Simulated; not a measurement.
**TiH (quartet): correlated methods under varied settings**

Aim: run TiH (quartet) at one geometry under a spread of methods and options, and see what each costs and gives.

The runs use an electronic-structure code, Gaussian basis; the settings change from run to run.

21 further runs of the same task are left out: 9 for a known fault of the program, 4 that didn't finish, 8 set aside as unsound or not needed.

### 1 The system

The geometry is a PBE0/def2-TZVP stationary point (not a proven minimum) of the parent state, kept for this charge and spin.

2 atoms, charge 0, spin multiplicity 4.

Atoms are counted from 1 here; the program's logs count them from 0.

Bond lengths: Ti1–H2 1.757 Å.

### 2 CASSCF(5,5)/STO-3G

Input file in.yaml:

```yaml
crystal:
  periodic: [false, false, false]
  atoms:
    - {symbol: Ti, position_ang: [0.000000, 0.000000, 0.000000]}
    - {symbol: H, position_ang: [0.000000, 0.000000, 1.756681]}
basis:
  gaussian: {orbitals: STO-3G, fitting: {mean_field: def2-universal-jkfit}}
magnetization: {spin_polarized: false, initial_magnetization: 3}
correlation: {active_space: {window: {electrons: 5, orbitals: 5}}}
```

Started as:

```
$ dft run in.yaml --threads 1 --pin off --events-out ev --progress --plain --max-ram 2393MiB
```

The log of the run:

```text
Functional definition: HF
  name "HF"
  cite "Fock, Z. Phys. 61, 126 (1930) doi:10.1007/BF01340294"
  parent pbe
  exchange = exact_x
  correlation = 0
282 factors; integrals over basis functions are off by at most 1.1e-2 eV
mean field evaluation 1: about -22859.0697 eV, gradient 7.2e0 eV
mean field evaluation 2: about -22859.8864 eV, gradient 4.0e0 eV
mean field evaluation 4: about -22860.8255 eV, gradient 1.8e0 eV
mean field evaluation 8: about -22861.0394 eV, gradient 2.9e-1 eV
mean field evaluation 16: about -22861.4925 eV, gradient 9.9e-7 eV
mean field evaluation 32: about -22861.2248 eV, gradient 1.3e-6 eV
mean field evaluation 64: about -22861.4466 eV, gradient 1.5e-1 eV
mean field evaluation 96: about -22861.4721 eV, gradient 8.3e-1 eV
mean field evaluation 128: about -22861.4911 eV, gradient 9.6e-2 eV
mean field evaluation 160: about -22860.1660 eV, gradient 2.6e0 eV
mean field evaluation 192: about -22861.0399 eV, gradient 6.7e-4 eV
mean field -22861.49246977 eV, -840.1443521881 hartree, gradient 9.9e-7 eV, S^2 3.750000; 24 other end points of the search recorded, 0 dependent functions left out
reference -22861.49246977 eV, -840.1443521881 hartree; 13, 10 occupied and 6, 9 virtual orbitals, 282 factors
state -22861.89909613 eV, -840.1592954309 hartree
Total energy: -22861.89909613 eV, -840.1592954309 hartree
```

It took 2.8 s on 1 thread of Arm Neoverse V1, shared host.

From the report: 25 determinants; active occupations 1.98, 1.00, 1.00, 1.00, 0.02.

### 3 CASSCF(3,4)/6-31G

Input file in.yaml:

```yaml
crystal:
  periodic: [false, false, false]
  atoms:
    - {symbol: Ti, position_ang: [0.000000, 0.000000, 0.000000]}
    - {symbol: H, position_ang: [0.000000, 0.000000, 1.756681]}
basis:
  gaussian: {orbitals: 6-31G}
magnetization: {spin_polarized: false, initial_magnetization: 3}
correlation: {active_space: {window: {electrons: 3, orbitals: 4}, states: [{multiplicity: 4, weights: [1, 1]}]}}
scf: {lower_state_search: full}
output: {forces: true}
```

Same command.

The log of the run:

```text
Functional definition: HF
  name "HF"
  cite "Fock, Z. Phys. 61, 126 (1930) doi:10.1007/BF01340294"
  parent pbe
  exchange = exact_x
  correlation = 0
648 factors; integrals over basis functions are off by at most 5.5e-8 eV
mean field evaluation 1: about -23089.0441 eV, gradient 2.6e1 eV
mean field evaluation 2: about -23089.4181 eV, gradient 2.6e1 eV
mean field evaluation 4: about -23097.0954 eV, gradient 6.3e0 eV
mean field evaluation 8: about -23098.3459 eV, gradient 2.1e0 eV
mean field evaluation 16: about -23099.2767 eV, gradient 4.0e-1 eV
mean field evaluation 32: about -23099.3408 eV, gradient 3.2e-2 eV
mean field evaluation 64: about -23099.1048 eV, gradient 2.5e-6 eV
mean field evaluation 96: about -23098.8229 eV, gradient 1.9e-6 eV
mean field evaluation 128: about -23099.2773 eV, gradient 1.1e0 eV
mean field evaluation 160: about -23099.2327 eV, gradient 1.1e0 eV
mean field evaluation 192: about -23094.7373 eV, gradient 1.1e1 eV
mean field evaluation 224: about -23096.3312 eV, gradient 3.1e0 eV
mean field evaluation 256: about -23099.2786 eV, gradient 1.3e-2 eV
mean field evaluation 288: about -23097.7592 eV, gradient 1.1e0 eV
mean field evaluation 320: about -23098.6753 eV, gradient 2.1e0 eV
mean field evaluation 352: about -23099.2749 eV, gradient 1.0e0 eV
mean field evaluation 384: about -23094.2309 eV, gradient 4.4e0 eV
mean field evaluation 416: about -23099.2786 eV, gradient 1.3e-6 eV
mean field evaluation 448: about -23093.3222 eV, gradient 1.4e1 eV
mean field evaluation 480: about -23098.7556 eV, gradient 2.4e-1 eV
mean field -23099.34081836 eV, -848.8851177793 hartree, gradient 2.1e-6 eV, S^2 3.750000; 27 other end points of the search recorded, 0 dependent functions left out
reference -23099.34081836 eV, -848.8851177793 hartree; 13, 10 occupied and 18, 21 virtual orbitals, 648 factors
state -23099.33449573 eV, -848.8848854266 hartree
state -23099.27429374 eV, -848.8826730445 hartree
1 active orbitals were swapped for others, from the solution at -23098.15589110 eV, -848.8415725055 hartree to that at -23099.30439473 eV, -848.8837792356 hartree; typed "places" are swapped only where nearly empty or full, and so, without "given_window_search", are "orbital_numbers", "shells" and a window whose orbitals a file names under [Active]
the calculation of the forces begins
Total energy: -23099.30439473 eV, -848.8837792356 hartree
Atom 0 at     0.000000     0.000000     0.000000 Å, force     0.000000    -0.000000    -1.144343 eV/Å
Atom 1 at     0.000000     0.000000     1.756681 Å, force    -0.000000     0.000000     1.144343 eV/Å
Dipole moment:    -0.000032     0.000022    -0.329575 e Å
```

It took 8 s on 1 thread of Arm Neoverse V1, shared host.

From the report: 4 determinants; active occupations (of the averaged states) 1.00, 1.00, 0.50, 0.50.

### 4 HF/6-31G*

Input file in.yaml:

```yaml
crystal:
  periodic: [false, false, false]
  atoms:
    - {symbol: Ti, position_ang: [0.000000, 0.000000, 0.000000]}
    - {symbol: H, position_ang: [0.000000, 0.000000, 1.756681]}
basis:
  gaussian: {orbitals: "6-31G*"}
magnetization: {spin_polarized: false, initial_magnetization: 3}
hamiltonian: {xc: hf}
output: {orbitals: {seedname: orbitals}}
```

Same command.

The log of the run:

```text
Functional definition: HF
  name "HF"
  cite "Fock, Z. Phys. 61, 126 (1930) doi:10.1007/BF01340294"
  parent pbe
  exchange = exact_x
  correlation = 0
401 factors; integrals over basis functions are off by at most 4.8e-4 eV
mean field evaluation 1: about -23086.9652 eV, gradient 2.9e1 eV
mean field evaluation 2: about -23087.2663 eV, gradient 2.9e1 eV
mean field evaluation 4: about -23096.5481 eV, gradient 9.1e0 eV
mean field evaluation 8: about -23098.3507 eV, gradient 2.5e0 eV
mean field evaluation 16: about -23099.3398 eV, gradient 2.6e-2 eV
mean field evaluation 32: about -23099.4019 eV, gradient 1.7e-3 eV
mean field evaluation 64: about -23098.3030 eV, gradient 5.5e0 eV
mean field evaluation 96: about -23096.6665 eV, gradient 2.1e1 eV
mean field evaluation 128: about -23099.3408 eV, gradient 2.0e-1 eV
mean field evaluation 160: about -23099.0994 eV, gradient 1.7e0 eV
mean field evaluation 192: about -23097.8300 eV, gradient 2.2e0 eV
mean field evaluation 224: about -23099.3908 eV, gradient 3.6e-1 eV
mean field evaluation 256: about -23099.1873 eV, gradient 3.5e-1 eV
mean field evaluation 288: about -23095.3290 eV, gradient 1.4e1 eV
mean field evaluation 320: about -23099.3384 eV, gradient 1.4e-1 eV
mean field evaluation 352: about -23098.8768 eV, gradient 4.5e-1 eV
mean field evaluation 384: about -23095.6563 eV, gradient 2.2e0 eV
mean field evaluation 416: about -23096.4036 eV, gradient 7.2e0 eV
mean field evaluation 448: about -23099.2166 eV, gradient 6.4e-1 eV
mean field evaluation 480: about -23099.3398 eV, gradient 1.3e-2 eV
mean field evaluation 512: about -23099.2140 eV, gradient 8.5e-1 eV
mean field evaluation 544: about -23098.0998 eV, gradient 5.5e0 eV
mean field evaluation 576: about -23086.1039 eV, gradient 8.3e0 eV
mean field -23099.40189622 eV, -848.8873623491 hartree, gradient 7.3e-6 eV, S^2 3.750000; 12 other end points of the search recorded, 0 dependent functions left out
reference -23099.40189622 eV, -848.8873623491 hartree; 13, 10 occupied and 25, 28 virtual orbitals, 401 factors
Total energy: -23099.40189622 eV, -848.8873623491 hartree
```

Wall time 2 s (1 thread of Arm Neoverse V1, shared host).

### 5 HF/def2-TZVP

Changes to in.yaml since step 4:

```diff
@@ -6,5 +6,7 @@
 basis:
-  gaussian: {orbitals: "6-31G*"}
+  gaussian: {orbitals: def2-TZVP, point_charges: [{charge: -0.50, position_ang: [2.621, -0.532, -0.157]}]}
 magnetization: {spin_polarized: false, initial_magnetization: 3}
 hamiltonian: {xc: hf}
+accuracy: high
+scf: {lower_state_search: off}
 output: {orbitals: {seedname: orbitals}}
```

The command is unchanged.

The log of the run:

```text
Functional definition: HF
  name "HF"
  cite "Fock, Z. Phys. 61, 126 (1930) doi:10.1007/BF01340294"
  parent pbe
  exchange = exact_x
  correlation = 0
these checks for a lower state are left out or cut short: stability, starts, cluster_reference, orbital_swaps, neighbouring_geometries, increment
837 factors; integrals over basis functions are off by at most 4.4e-9 eV
mean field evaluation 1: about -23098.7169 eV, gradient 1.4e1 eV
mean field evaluation 2: about -23098.7198 eV, gradient 1.4e1 eV
mean field evaluation 4: about -23101.1631 eV, gradient 5.1e0 eV
mean field evaluation 8: about -23101.4022 eV, gradient 3.6e-1 eV
mean field evaluation 16: about -23101.7043 eV, gradient 1.6e0 eV
mean field evaluation 32: about -23101.8974 eV, gradient 1.8e-8 eV
mean field -23101.89738014 eV, -848.9790696917 hartree, gradient 3.4e-8 eV, S^2 3.750000; 0 other end points of the search recorded, 0 dependent functions left out
reference -23101.89738014 eV, -848.9790696917 hartree; 13, 10 occupied and 38, 41 virtual orbitals, 837 factors
Total energy: -23101.89738014 eV, -848.9790696917 hartree
Checks for a lower state left out: stability, starts, cluster_reference, orbital_swaps, neighbouring_geometries, increment
```

Wall time 0.96 s (1 thread of Arm Neoverse V1, shared host).

### 6 CASSCF(5,4)/STO-3G

Input file in.yaml:

```yaml
crystal:
  periodic: [false, false, false]
  atoms:
    - {symbol: Ti, position_ang: [0.000000, 0.000000, 0.000000]}
    - {symbol: H, position_ang: [0.000000, 0.000000, 1.756681]}
basis:
  gaussian: {orbitals: STO-3G}
magnetization: {spin_polarized: false, initial_magnetization: 3}
correlation: {active_space: {window: {electrons: 5, orbitals: 4}}}
accuracy: high
output: {forces: true}
```

Launched as before.

The log of the run:

```text
Functional definition: HF
  name "HF"
  cite "Fock, Z. Phys. 61, 126 (1930) doi:10.1007/BF01340294"
  parent pbe
  exchange = exact_x
  correlation = 0
351 factors; integrals over basis functions are off by at most 4.7e-9 eV
mean field evaluation 1: about -22859.1696 eV, gradient 6.8e0 eV
mean field evaluation 2: about -22859.2073 eV, gradient 6.8e0 eV
mean field evaluation 4: about -22860.3448 eV, gradient 2.5e0 eV
mean field evaluation 8: about -22861.0331 eV, gradient 3.6e-1 eV
mean field evaluation 16: about -22861.0293 eV, gradient 8.7e-2 eV
mean field evaluation 32: about -22861.0294 eV, gradient 1.5e-7 eV
mean field evaluation 64: about -22861.4135 eV, gradient 5.3e-1 eV
mean field evaluation 96: about -22861.2137 eV, gradient 1.6e-1 eV
mean field evaluation 128: about -22861.2141 eV, gradient 9.7e-7 eV
mean field evaluation 160: about -22861.4408 eV, gradient 5.7e-1 eV
mean field evaluation 192: about -22861.4818 eV, gradient 2.7e-2 eV
mean field evaluation 224: about -22861.4563 eV, gradient 3.9e-1 eV
mean field evaluation 256: about -22860.5317 eV, gradient 2.6e0 eV
mean field evaluation 288: about -22861.4285 eV, gradient 1.9e-3 eV
mean field evaluation 320: about -22861.4285 eV, gradient 1.9e-8 eV
mean field -22861.48181176 eV, -840.1439605131 hartree, gradient 3.1e-8 eV, S^2 3.750000; 22 other end points of the search recorded, 0 dependent functions left out
reference -22861.48181176 eV, -840.1439605131 hartree; 13, 10 occupied and 6, 9 virtual orbitals, 351 factors
state -22861.48181176 eV, -840.1439605131 hartree
the calculation of the forces begins
Total energy: -22861.48181176 eV, -840.1439605131 hartree
Atom 0 at     0.000000     0.000000     0.000000 Å, force     0.000000    -0.000000     0.735705 eV/Å
Atom 1 at     0.000000     0.000000     1.756681 Å, force    -0.000000     0.000000    -0.735705 eV/Å
Dipole moment:    -0.000000    -0.000000    -0.211257 e Å
```

It took 1.4 s on 1 thread of Arm Neoverse V1, shared host.

From the report: 4 determinants; active occupations 2.00, 1.00, 1.00, 1.00. With so small a space the active step adds no correlation: the energy is the mean field's.

### 7 MRCISD+Q(3,5)/def2-SVP

Input file in.yaml:

```yaml
crystal:
  periodic: [false, false, false]
  atoms:
    - {symbol: Ti, position_ang: [0.000000, 0.000000, 0.000000]}
    - {symbol: H, position_ang: [0.000000, 0.000000, 1.756681]}
basis:
  gaussian: {orbitals: def2-SVP}
magnetization: {spin_polarized: false, initial_magnetization: 3}
correlation: {method: fic_mrcisd_q, electrons: outside_noble_gas, active_space: {window: {electrons: 3, orbitals: 5}}}
accuracy: high
```

The command is unchanged.

The log of the run:

```text
Functional definition: HF
  name "HF"
  cite "Fock, Z. Phys. 61, 126 (1930) doi:10.1007/BF01340294"
  parent pbe
  exchange = exact_x
  correlation = 0
728 factors; integrals over basis functions are off by at most 4.2e-9 eV
mean field evaluation 1: about -23096.1133 eV, gradient 1.2e1 eV
mean field evaluation 2: about -23096.1948 eV, gradient 1.2e1 eV
mean field evaluation 4: about -23097.5738 eV, gradient 1.6e0 eV
mean field evaluation 8: about -23097.6549 eV, gradient 3.0e-1 eV
mean field evaluation 16: about -23097.6609 eV, gradient 2.2e-2 eV
mean field evaluation 32: about -23097.6610 eV, gradient 4.4e-8 eV
mean field evaluation 64: about -23094.7866 eV, gradient 2.0e1 eV
mean field evaluation 96: about -23097.4387 eV, gradient 1.9e0 eV
mean field evaluation 128: about -23096.1857 eV, gradient 1.2e1 eV
mean field evaluation 160: about -23097.9540 eV, gradient 5.3e-2 eV
mean field evaluation 192: about -23098.0034 eV, gradient 5.5e-1 eV
mean field evaluation 224: about -23098.1793 eV, gradient 2.8e-1 eV
mean field evaluation 256: about -23098.0929 eV, gradient 2.2e0 eV
mean field evaluation 288: about -23098.1783 eV, gradient 2.0e-1 eV
mean field evaluation 320: about -23098.1055 eV, gradient 2.7e-5 eV
mean field evaluation 352: about -23097.6610 eV, gradient 2.7e-7 eV
mean field -23098.18291197 eV, -848.8425655044 hartree, gradient 2.2e-8 eV, S^2 3.750000; 22 other end points of the search recorded, 0 dependent functions left out
reference -23098.10546036 eV, -848.8397192102 hartree; 13, 10 occupied and 23, 26 virtual orbitals, 728 factors
state -23098.27313588 eV, -848.8458811716 hartree
contracted CI cycle   1: correlation 0.00000000 eV, 0.0000000000 hartree, residual 8.02e0 eV
contracted CI cycle   2: correlation -1.15593299 eV, -0.0424797539 hartree, residual 1.38e0 eV
contracted CI cycle   3: correlation -1.21732072 eV, -0.0447357112 hartree, residual 6.53e-1 eV
contracted CI cycle   4: correlation -1.23530115 eV, -0.0453964799 hartree, residual 4.03e-1 eV
contracted CI cycle   5: correlation -1.24070576 eV, -0.0455950957 hartree, residual 1.65e-1 eV
contracted CI cycle   6: correlation -1.24219659 eV, -0.0456498827 hartree, residual 1.13e-1 eV
contracted CI cycle   7: correlation -1.24276613 eV, -0.0456708129 hartree, residual 7.67e-2 eV
contracted CI cycle   8: correlation -1.24315491 eV, -0.0456851003 hartree, residual 7.22e-2 eV
contracted CI cycle   9: correlation -1.24348680 eV, -0.0456972970 hartree, residual 6.09e-2 eV
contracted CI cycle  10: correlation -1.24371016 eV, -0.0457055055 hartree, residual 4.83e-2 eV
contracted CI cycle  11: correlation -1.24384594 eV, -0.0457104951 hartree, residual 4.45e-2 eV
contracted CI cycle  12: correlation -1.24401343 eV, -0.0457166504 hartree, residual 4.38e-2 eV
contracted CI cycle  13: correlation -1.24408414 eV, -0.0457192489 hartree, residual 2.02e-2 eV
contracted CI cycle  14: correlation -1.24410211 eV, -0.0457199092 hartree, residual 1.17e-2 eV
contracted CI cycle  15: correlation -1.24410789 eV, -0.0457201217 hartree, residual 6.10e-3 eV
contracted CI cycle  16: correlation -1.24410964 eV, -0.0457201860 hartree, residual 3.86e-3 eV
contracted CI cycle  17: correlation -1.24411031 eV, -0.0457202107 hartree, residual 2.28e-3 eV
contracted CI cycle  18: correlation -1.24411056 eV, -0.0457202199 hartree, residual 1.34e-3 eV
contracted CI cycle  19: correlation -1.24411063 eV, -0.0457202223 hartree, residual 5.00e-4 eV
contracted CI cycle  20: correlation -1.24411064 eV, -0.0457202226 hartree, residual 1.66e-4 eV
contracted CI cycle  21: correlation -1.24411064 eV, -0.0457202226 hartree, residual 8.52e-5 eV
contracted CI cycle  22: correlation -1.24411064 eV, -0.0457202226 hartree, residual 5.19e-5 eV
contracted CI cycle  23: correlation -1.24411064 eV, -0.0457202226 hartree, residual 3.00e-5 eV
contracted CI cycle  24: correlation -1.24411064 eV, -0.0457202226 hartree, residual 1.72e-5 eV
contracted CI cycle  25: correlation -1.24411064 eV, -0.0457202226 hartree, residual 9.77e-6 eV
contracted CI cycle  26: correlation -1.24411064 eV, -0.0457202226 hartree, residual 4.85e-6 eV
contracted CI cycle  27: correlation -1.24411064 eV, -0.0457202226 hartree, residual 2.61e-6 eV
contracted CI cycle  28: correlation -1.24411064 eV, -0.0457202226 hartree, residual 2.12e-6 eV
contracted CI cycle  29: correlation -1.24411064 eV, -0.0457202226 hartree, residual 2.27e-6 eV
contracted CI cycle  30: correlation -1.24411064 eV, -0.0457202226 hartree, residual 2.23e-6 eV
contracted CI cycle  31: correlation -1.24411064 eV, -0.0457202226 hartree, residual 1.63e-6 eV
contracted CI cycle  32: correlation -1.24411064 eV, -0.0457202226 hartree, residual 9.71e-7 eV
contracted CI cycle  33: correlation -1.24411064 eV, -0.0457202226 hartree, residual 4.53e-7 eV
state -23098.27313588 eV, -848.8458811716 hartree; corrected -23099.58003425 eV, -848.8939088009 hartree
state -23098.22259766 eV, -848.8440239263 hartree
contracted CI cycle   1: correlation 0.00000000 eV, 0.0000000000 hartree, residual 8.25e0 eV
contracted CI cycle   2: correlation -1.22676226 eV, -0.0450826816 hartree, residual 1.49e0 eV
contracted CI cycle   3: correlation -1.29330295 eV, -0.0475280068 hartree, residual 6.76e-1 eV
contracted CI cycle   4: correlation -1.31137860 eV, -0.0481922746 hartree, residual 3.98e-1 eV
contracted CI cycle   5: correlation -1.31687593 eV, -0.0483942978 hartree, residual 1.71e-1 eV
contracted CI cycle   6: correlation -1.31813686 eV, -0.0484406363 hartree, residual 7.57e-2 eV
contracted CI cycle   7: correlation -1.31835046 eV, -0.0484484859 hartree, residual 3.62e-2 eV
contracted CI cycle   8: correlation -1.31839787 eV, -0.0484502282 hartree, residual 1.52e-2 eV
contracted CI cycle   9: correlation -1.31840622 eV, -0.0484505348 hartree, residual 7.57e-3 eV
contracted CI cycle  10: correlation -1.31840972 eV, -0.0484506637 hartree, residual 6.02e-3 eV
contracted CI cycle  11: correlation -1.31841117 eV, -0.0484507167 hartree, residual 2.49e-3 eV
contracted CI cycle  12: correlation -1.31841136 eV, -0.0484507237 hartree, residual 8.79e-4 eV
contracted CI cycle  13: correlation -1.31841138 eV, -0.0484507245 hartree, residual 3.46e-4 eV
contracted CI cycle  14: correlation -1.31841138 eV, -0.0484507247 hartree, residual 1.72e-4 eV
contracted CI cycle  15: correlation -1.31841139 eV, -0.0484507248 hartree, residual 6.25e-5 eV
contracted CI cycle  16: correlation -1.31841139 eV, -0.0484507248 hartree, residual 2.26e-5 eV
contracted CI cycle  17: correlation -1.31841139 eV, -0.0484507248 hartree, residual 7.19e-6 eV
contracted CI cycle  18: correlation -1.31841139 eV, -0.0484507248 hartree, residual 2.38e-6 eV
contracted CI cycle  19: correlation -1.31841139 eV, -0.0484507248 hartree, residual 8.06e-7 eV
contracted CI cycle   1: correlation 0.00000000 eV, 0.0000000000 hartree, residual 8.25e0 eV
contracted CI cycle   2: correlation -1.22676226 eV, -0.0450826816 hartree, residual 1.49e0 eV
contracted CI cycle   3: correlation -1.29330295 eV, -0.0475280068 hartree, residual 6.76e-1 eV
contracted CI cycle   4: correlation -1.31137860 eV, -0.0481922746 hartree, residual 3.98e-1 eV
contracted CI cycle   5: correlation -1.31687593 eV, -0.0483942978 hartree, residual 1.71e-1 eV
contracted CI cycle   6: correlation -1.31813686 eV, -0.0484406363 hartree, residual 7.57e-2 eV
contracted CI cycle   7: correlation -1.31835046 eV, -0.0484484859 hartree, residual 3.62e-2 eV
contracted CI cycle   8: correlation -1.31839787 eV, -0.0484502282 hartree, residual 1.52e-2 eV
contracted CI cycle   9: correlation -1.31840622 eV, -0.0484505348 hartree, residual 7.57e-3 eV
contracted CI cycle  10: correlation -1.31840972 eV, -0.0484506637 hartree, residual 6.02e-3 eV
contracted CI cycle  11: correlation -1.31841117 eV, -0.0484507167 hartree, residual 2.49e-3 eV
contracted CI cycle  12: correlation -1.31841136 eV, -0.0484507237 hartree, residual 8.79e-4 eV
contracted CI cycle  13: correlation -1.31841138 eV, -0.0484507245 hartree, residual 3.46e-4 eV
contracted CI cycle  14: correlation -1.31841138 eV, -0.0484507247 hartree, residual 1.72e-4 eV
contracted CI cycle  15: correlation -1.31841139 eV, -0.0484507248 hartree, residual 6.25e-5 eV
contracted CI cycle  16: correlation -1.31841139 eV, -0.0484507248 hartree, residual 2.26e-5 eV
contracted CI cycle  17: correlation -1.31841139 eV, -0.0484507248 hartree, residual 7.19e-6 eV
contracted CI cycle  18: correlation -1.31841139 eV, -0.0484507248 hartree, residual 2.38e-6 eV
contracted CI cycle  19: correlation -1.31841139 eV, -0.0484507248 hartree, residual 8.06e-7 eV
state -23098.22259766 eV, -848.8440239263 hartree; corrected -23099.60660195 eV, -848.8948851460 hartree
state -23098.22259766 eV, -848.8440239263 hartree; corrected -23099.60660195 eV, -848.8948851460 hartree
the orbitals are reached from a further start. From the first start the search ends at -23098.27313588 eV, -848.8458811716 hartree
WARN: the results are in doubt because another end's mean lies 0.051 eV lower, and its corrected mean 0.027 eV higher
Total energy: -23099.60660195 eV, -848.8948851460 hartree
In doubt: another end's mean lies 0.051 eV lower, and its corrected mean 0.027 eV higher
```

Run time: 11 s. Hardware: 1 thread of Arm Neoverse V1, shared host.

From the report: 3 determinants; active occupations 1.00, 0.50, 0.50, 0.50, 0.50. Mind the lines of doubt at the end of the log.

(Continued in part 2 of 2.)
